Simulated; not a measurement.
# Ga: stress in a strained cell

Ga is deformed so: equal xx and yy strain of -1 %. What stress and forces result, by LAPW, PAW and all-electron datasets made for the crystal?

Program: an electronic-structure code. Level of theory: DFT PBEsol, scalar-relativistic. These are calculated values, not measurements.

## Step 1: The starting structure

It takes space group I4/mmm (No. 139, tetragonal). The conventional cell has a = 2.808 Å, b = 2.808 Å, c = 4.458 Å, α = 90.00°, β = 90.00°, γ = 90.00°. Ga (site symmetry 4/mmm) is surrounded by 12 Ga at 2.81 to 2.99 Å.

Coordinates:

```xyz
1
Lattice="-1.4040 1.4040 2.2290 1.4040 -1.4040 2.2290 1.4040 1.4040 -2.2290" Properties=species:S:1:pos:R:3 pbc="T T T"
Ga    0.0000    0.0000    0.0000
```

## Step 2: The deformed structure

Space group I4/mmm before, I4/mmm after.

## Step 3: Full-potential LAPW

File input.yaml:

```yaml
crystal:
  lattice:
    - [-1.38996, 1.38996, 2.229]
    - [1.38996, -1.38996, 2.229]
    - [1.38996, 1.38996, -2.229]
  atoms:
    - { symbol: Ga, position: [0.0, 0.0, 0.0] }
kpoints:
  mp_grid: { grid: [16, 16, 16] }
  band_path:
    path:
      - [0.0, 0.0, 0.0]
      - [0.0, 0.0, 0.5]
      - [0.25, 0.25, 0.25]
      - [0.0, 0.5, 0.0]
      - [0.0, 0.0, 0.0]
      - [0.5, 0.5, -0.5]
      - [0.3472130293, 0.6527869707, -0.3472130293]
      - [-0.3472130293, 0.3472130293, 0.3472130293]
      - [0.0, 0.0, 0.0]
    npoints: 5
scf:
  occupations: { method: fermi_dirac, width: 0.03 }
hamiltonian:
  xc: pbesol
  pseudopotentials: { kind: all_electron, lapw: { basis_error: 0.001 } }
output:
  forces: true
  stress: true
  eigenvalues: true
```

Run with:

```sh
$ dft run input.yaml --threads 1 --pin off --max-ram 3072MiB --backend cpu --events-out ev --progress --plain --runs-dir out
```

The program printed, cut to the lines that bear on the results:

```text
LAPW: plane waves up to 7.858 Å⁻¹, error target 1.0e-3 eV per atom; small_component_spin mean_spin; Ga in spheres of 1.390 Å, 21 of its electrons in bands, Dirac shells []
[...]
Pseudopotentials: kind: all_electron
Pseudopotential: Ga, LAPW, valence charge 21, Koelling and Harmon's equation, gaussian nucleus
Functional definition: PBEsol
[...]
Crystal: 1 atoms, lattice volume = 17.226 Å³
Basis set: ecut = 235.25152133710822 eV, 145 PW (Γ), exchange–correlation at level 2
Bands: 15, of which v1, the nominal top of the filled ones, is band 11 counted from 1 (10 counted from 0)
Symmetry: 16 space group operations
Space group: I4/mmm (ITA 139), of the structure as read, at distance tolerance 2.6e-5 Å
k-points: 349 of 4096
[...]
SCF iter   1: F=—  HF=-52860.072587 eV  |F-HF|=—  |Δ(HF+E_count)|=         —  Δρ=1.03e-2  dr2=1.04e-2  ethr=4.92e-5  ⟨swp⟩=3.1  Hψ=36384  notcnv=0
[...]
SCF iter   7: F=-52860.028008 eV  HF=-52860.028008 eV  |F-HF|=2.94e-9  |Δ(HF+E_count)|=   1.68e-7  Δρ=1.48e-5  dr2=4.41e-8  ethr=6.72e-9  ⟨swp⟩=2.0  Hψ=14804  notcnv=0
[...]
NSCF: frozen V_eff on 41 k-points
SCF converged after 7 iterations
Free energy (F): -52860.028008 eV
[...]
E sigma→0 (E₀):  -52860.027644 eV
Entropy (-TS):   -0.000727 eV (-0.727 meV/atom)
Fermi energy:    13.106196 eV
[...]
--- Forces (eV/Å), atoms counted from 1 ---
  atom   1  Ga    -0.00000000     0.00000000     0.00000000
[...]
--- Stress (GPa, compression-positive) ---
        2.737146       0.000000      -0.000000
        0.000000       2.737146      -0.000000
       -0.000000      -0.000000       0.568502
  P = ⅓ Tr σ = 2.0143 GPa (20.143 kbar)
--- Band table (eV; the first three rows and the last of 349) ---
  k-point 0: bands = ["-130.2828", "-81.1946", "-81.1753", "-81.1753", "-1.9417", "-1.7884", "-1.7884", "-1.7753", "-1.6155", "1.3267", "26.3610", "26.3610", "26.3813", "29.5241", "29.6847"]
[...]
```

Wall time 23 s (1 thread of Arm Neoverse V1, shared host); peak memory 0.4 GiB.

Result: pressure 2.01 GPa; no gap.

## Step 4: PAW on the default files

File input.yaml:

```yaml
crystal:
  lattice:
    - [-1.38996, 1.38996, 2.229]
    - [1.38996, -1.38996, 2.229]
    - [1.38996, 1.38996, -2.229]
  atoms:
    - { symbol: Ga, position: [0.0, 0.0, 0.0] }
kpoints:
  mp_grid: { grid: [16, 16, 16] }
scf:
  occupations: { method: fermi_dirac, width: 0.03 }
hamiltonian:
  xc: pbesol
  pseudopotentials: { kind: paw }
output:
  forces: true
  stress: true
  eigenvalues: true
  efg: { contact_densities: true }
  write_density: true
  write_potential: true
  elf: true
  volumetric_format: npy
```

Run with:

```sh
$ dft run input.yaml --threads 1 --pin off --max-ram 3072MiB --backend cpu --events-out ev --progress --plain --runs-dir out
```

The program printed:

```text
Engine: dft
Pseudopotentials: kind: paw
Pseudopotential: Ga, paw, valence charge 13, recommended cutoff 420 eV (normal)
[... 1 set-up line as earlier in the session ...]
  exchange = pbesol_x
  correlation = pbesol_c
Crystal: 1 atoms, lattice volume = 17.226 Å³
Basis set: ecut = 420 eV, 339 PW (Γ), exchange–correlation on 40×40×40 points (8 copies of the dense FFT grid, shifted against one another)
Bands: 11, of which v1, the nominal top of the filled ones, is band 7 counted from 1 (6 counted from 0)
[... 2 set-up lines as earlier in the session ...]
k-points: 349 of 4096
Non-local potential: Ga, projectors of the file, l = 0: 2, l = 1: 2, l = 2: 3, l = 3: 1
PAW form: soft (Blöchl's): semilocal exchange-correlation on the pseudo side does not see the compensation charge
PAW frozen core: Ga, regenerated for the run's functional, and the local potential with it (the file was generated under x = pbe(κ = 0.804, μ = 0.2195149727645171), c = pbe(β = 0.06672455060314922))
PAW one-centre angular grid: Ga, 590 points (default); XC on 64 Gauss nodes
Initial density: superposition of atomic densities (neutral atoms: chi_scale 0, normalization atom), corrected by the library's trained network
Initial wavefunctions: pseudopotential atomic-orbital guess
Functional: x = pbesol(κ = 0.804, μ = 0.12345679012345678), c = pbesol(β = 0.046)
SCF iter   1: F=—  HF=-3743.184750 eV  |F-HF|=—  |Δ(HF+E_count)|=         —  Δρ=2.25e-3  dr2=3.59e-4  ethr=1.77e-3  ⟨swp⟩=5.5  Hψ=22754  notcnv=0
preconditioner: auto → none  [metal: Δε(μ)=0.026 eV  Ē_g=22.110 eV  σ=0.030 eV  W_gap=0.21  n_scr=0 (ndim 8)  ℏωp=32.3 eV  f_vac=0.000  D(μ)=0.24/eV (n_scr^D=0)]
SCF iter   2: F=—  HF=-3743.184270 eV  |F-HF|=—  |Δ(HF+E_count)|=   4.80e-4  Δρ=6.69e-4  dr2=2.37e-5  ethr=2.76e-6  ⟨swp⟩=2.0  Hψ=10282  notcnv=0  defer=147
SCF iter   3: F=—  HF=-3743.184286 eV  |F-HF|=—  |Δ(HF+E_count)|=   1.52e-5  Δρ=3.39e-4  dr2=6.02e-6  ethr=1.82e-7  ⟨swp⟩=1.0  Hψ=3683  notcnv=0  defer=147
iter 4 did not close the SCF: its close was put off for the readings that it lacked (scf_convergence_deferred on its scf_iter line)
SCF iter   4: F=-3743.184291 eV  HF=-3743.184291 eV  |F-HF|=2.36e-8  |Δ(HF+E_count)|=   5.27e-6  Δρ=1.19e-5  dr2=1.67e-8  ethr=4.63e-8  ⟨swp⟩=2.0  Hψ=4098  notcnv=0  defer=147
iter 5 did not close the SCF: its close was put off for the readings that it lacked (scf_convergence_deferred on its scf_iter line)
SCF iter   5: F=-3743.184291 eV  HF=-3743.184291 eV  |F-HF|=4.62e-9  |Δ(HF+E_count)|=   5.67e-9  Δρ=6.43e-6  dr2=3.29e-9  ethr=1.29e-10  ⟨swp⟩=2.0  Hψ=5949  notcnv=0  defer=147
SCF iter   6: F=-3743.184291 eV  HF=-3743.184291 eV  |F-HF|=1.13e-10  |Δ(HF+E_count)|=   1.63e-9  Δρ=1.12e-6  dr2=9.38e-11  ethr=2.53e-11  ⟨swp⟩=5.4  Hψ=19282  notcnv=0
SCF 1 converged in 6 iterations: F = -3743.184291 eV  dr2 = 9.38e-11
SCF converged after 6 iterations
Free energy (F): -3743.184291 eV
Harris-Foulkes:  -3743.184291 eV  (|F-HF|=1.13e-10)
Internal energy: -3743.183565 eV  (E = F + TS)
E sigma→0 (E₀):  -3743.183928 eV
Entropy (-TS):   -0.000726 eV (-0.726 meV/atom)
Fermi energy:    10.850576 eV
--- Per-component energies (eV) ---
  E_band       = -21.677226
  E_kinetic    = 115.707530
  E_local      = -1718.709920  (includes V_loc(G=0)·N_el)
  E_nonlocal   = 423.423099
  E_hartree    = 811.244790
  E_xc         = -69.418608
  E_vxc        = -59.067388  (∫ρ·V_xc dr)
  E_paw        = -1946.131260  (= ΣΔE_a)
  E_vpaw       = -405.520535  (= ΣTr[D̂ρ^β])
  E_aug_tail   = -0.000128  (compensation charges beyond the density's cutoff)
  E_ewald      = -1360.162046
  E_core_change = 0.862978  (= ΣΔE_core)
  E_smearing   = -0.000726  (= −TS)
  E_closure    = -0.000000  (closes the sum)
  Σ components = -3743.184291   (vs F -3743.184291, Δ=0.00e0)
--- Forces (eV/Å), atoms counted from 1 ---
  atom   1  Ga    -0.00000000     0.00000000     0.00000000
  max |Σ_I F_I| component: 4.93e-32 eV/Å
--- Stress (GPa, compression-positive) ---
        2.696968       0.000000      -0.000000
        0.000000       2.696968      -0.000000
        0.000000       0.000000       0.527835
  P = ⅓ Tr σ = 1.9739 GPa (19.739 kbar)
--- PAW observables at the nuclei: V_zz in 10²¹ V/m², potentials from the cell's mean, atoms counted from 1 ---
  atom   1  Ga V_zz =    +2.630489   η = 0.0000   by run symmetry: allowed
            electrostatic potential = -4134.386148 V   contact ρ = 187073.311975 e/Å³
--- Band table (eV; the first three rows and the last of 349) ---
  k-point 0: bands = ["-4.2030", "-4.0502", "-4.0502", "-4.0373", "-3.8769", "-0.9274", "24.0932", "24.0932", "24.1132", "27.2751", "27.4173"]
  k-point 1: bands = ["-4.1865", "-4.0594", "-4.0436", "-4.0314", "-3.8850", "-0.7725", "22.8711", "23.1880", "23.5643", "25.6054", "28.6738"]
  k-point 2: bands = ["-4.1387", "-4.0857", "-4.0245", "-4.0181", "-3.9087", "-0.3044", "21.0002", "21.5485", "22.3902", "23.8386", "29.5274"]
  k-point 348: bands = ["-4.3499", "-4.2642", "-3.8110", "-3.8061", "-3.8061", "6.8809", "6.9958", "17.6100", "17.6100", "20.7904", "21.7554"]
```

Run time: 6.5 s. Hardware: 1 thread of Arm Neoverse V1, shared host; peak memory 0.38 GiB.

In short: pressure 1.97 GPa; no gap; Vzz Ga 2.63 (η = 0.00) (10²¹ V/m²).

The fields are shown in the conventional cell of this run's space group, carried over from its grid by interpolation.

Density in a lattice plane of the grid's cell (edges 2.78 and 4.46 Å, at 0.000 of the third edge), which holds Ga.

Values in e/Å³, 12 rows by 8 columns:
```
13.39  4.59  0.79  0.28  0.20  0.28  0.79  4.63
 1.05  0.69  0.34  0.20  0.16  0.20  0.34  0.69
 0.25  0.22  0.18  0.16  0.15  0.16  0.18  0.22
 0.13  0.13  0.14  0.16  0.16  0.16  0.14  0.13
 0.10  0.11  0.14  0.18  0.20  0.18  0.14  0.11
 0.09  0.11  0.15  0.20  0.23  0.20  0.15  0.11
 0.10  0.11  0.14  0.18  0.20  0.18  0.14  0.11
 0.13  0.13  0.14  0.16  0.16  0.16  0.14  0.13
 0.25  0.22  0.18  0.16  0.15  0.16  0.18  0.22
 1.05  0.69  0.34  0.20  0.16  0.20  0.34  0.69
13.39  4.63  0.79  0.28  0.20  0.28  0.79  4.59
52.09 15.92  1.40  0.34  0.23  0.34  1.40 15.92
```
Columns run along the first of these edges and rows up along the second, over one cell in 8 and 12 even steps from the bottom left corner. Atoms in the plane (fractional): Ga at (0.00, 0.00).

ELF in the same plane.

Values, 12 rows by 8 columns:
```
0.07 0.12 0.27 0.33 0.40 0.33 0.27 0.12
0.24 0.27 0.29 0.34 0.35 0.34 0.29 0.27
0.27 0.28 0.30 0.31 0.31 0.31 0.31 0.28
0.22 0.23 0.27 0.32 0.35 0.32 0.27 0.23
0.14 0.18 0.28 0.37 0.40 0.37 0.28 0.18
0.12 0.18 0.30 0.39 0.42 0.39 0.30 0.18
0.14 0.18 0.28 0.37 0.40 0.37 0.28 0.18
0.22 0.23 0.27 0.32 0.35 0.32 0.27 0.23
0.27 0.28 0.31 0.31 0.31 0.31 0.30 0.28
0.24 0.27 0.29 0.34 0.35 0.34 0.29 0.27
0.07 0.12 0.27 0.33 0.40 0.33 0.27 0.12
0.56 0.07 0.23 0.33 0.42 0.33 0.23 0.07
```
Columns run along the first of these edges and rows up along the second, over one cell in 8 and 12 even steps from the bottom left corner. Atoms in the plane (fractional): Ga at (0.00, 0.00).

Both are smooth fields of the valence electrons: close to the nuclei they are not physical.

## Step 5: Datasets made for this crystal

input.yaml: that of step 4 with these lines changed.

```diff
@@ -13,3 +13,3 @@
   xc: pbesol
-  pseudopotentials: { kind: paw }
+  pseudopotentials: { kind: all_electron, datasets: crystal }
 output:
@@ -19,5 +19 @@
   efg: { contact_densities: true }
-  write_density: true
-  write_potential: true
-  elf: true
-  volumetric_format: npy
```

Run with:

```sh
$ dft run input.yaml --threads 1 --pin off --max-ram 3072MiB --backend cpu --events-out ev --progress --plain --runs-dir out
```

The program printed, cut to the lines that bear on the results:

```text
[...]
[... 1 set-up line as earlier in the session ...]
Pseudopotential: Ga, paw, valence charge 13, recommended cutoff 240 eV (normal), Koelling and Harmon's equation, gaussian nucleus
[... 1 set-up line as earlier in the session ...]
[...]
Crystal: 1 atoms, lattice volume = 17.226 Å³
Basis set: ecut = 240 eV, 145 PW (Γ), exchange–correlation on 32×32×32 points (8 copies of the dense FFT grid, shifted against one another)
Bands: 11, of which v1, the nominal top of the filled ones, is band 7 counted from 1 (6 counted from 0)
[... 2 set-up lines as earlier in the session ...]
k-points: 349 of 4096
[...]
SCF iter   1: F=—  HF=-52860.020107 eV  |F-HF|=—  |Δ(HF+E_count)|=         —  Δρ=1.90e-2  dr2=6.73e-2  ethr=5.10e-4  ⟨swp⟩=3.4  Hψ=21608  notcnv=0
[...]
In the spheres:  the bands' charges fall short by 8.4e-6 e at most (sound up to 1e-3)
Fermi energy:    13.106142 eV
[...]
  The terms above E_closure are by the made datasets' own strengths, without shells solved beside the bands.
--- Forces (eV/Å), atoms counted from 1 ---
  atom   1  Ga     0.00000000     0.00000000    -0.00000000
[...]
--- Stress (GPa, compression-positive) ---
        2.737191       0.000000      -0.000000
        0.000000       2.737191      -0.000000
        0.000000       0.000000       0.567363
  P = ⅓ Tr σ = 2.0139 GPa (20.139 kbar)
--- PAW observables at the nuclei: V_zz in 10²¹ V/m², potentials from the cell's mean, atoms counted from 1 ---
  atom   1  Ga V_zz =    +2.651335   η = 0.0000   by run symmetry: allowed
            electrostatic potential = -4132.747666 V   contact ρ = 187141.326638 e/Å³
--- Band table (eV; the first three rows and the last of 349) ---
  k-point 0: bands = ["-1.9424", "-1.7883", "-1.7883", "-1.7749", "-1.6162", "1.3267", "26.3608", "26.3608", "26.3814"]
[...]
```

Wall time 19 s (1 thread of Arm Neoverse V1, shared host); peak memory 0.41 GiB.

Result: pressure 2.01 GPa; no gap; Vzz Ga 2.65 (η = 0.00) (10²¹ V/m²).

## Step 6: Stress and forces compared

Stress (GPa, compression positive):

```
          method    xx    yy    zz    yz    xz    xy
            LAPW  2.74  2.74  0.57  0.00  0.00  0.00
             PAW  2.70  2.70  0.53  0.00  0.00  0.00
crystal datasets  2.74  2.74  0.57  0.00  0.00  0.00
```

| method | pressure (GPa) | Vzz Ga (10²¹ V/m²) | SCF cycles, all passes |
| --- | --- | --- | --- |
| LAPW | 2.01 | – | 7 |
| PAW | 1.97 | 2.63 | 6 |
| crystal datasets | 2.01 | 2.65 | 9 |

## Step 7: Results

| quantity | value |
| --- | --- |
| pressure | LAPW 2.01, PAW 1.97, crystal datasets 2.01 GPa |
| largest shear or deviatoric stress (LAPW) | 1.45 GPa |

The largest part of the stress beyond the pressure is 1.45 GPa in size, in the zz component. No run of the undeformed cell stands beside it, so the pressure holds what the given cell had before the change. PAW: stress within 0.04 GPa of LAPW. Crystal datasets: stress within 0.01 GPa of LAPW.
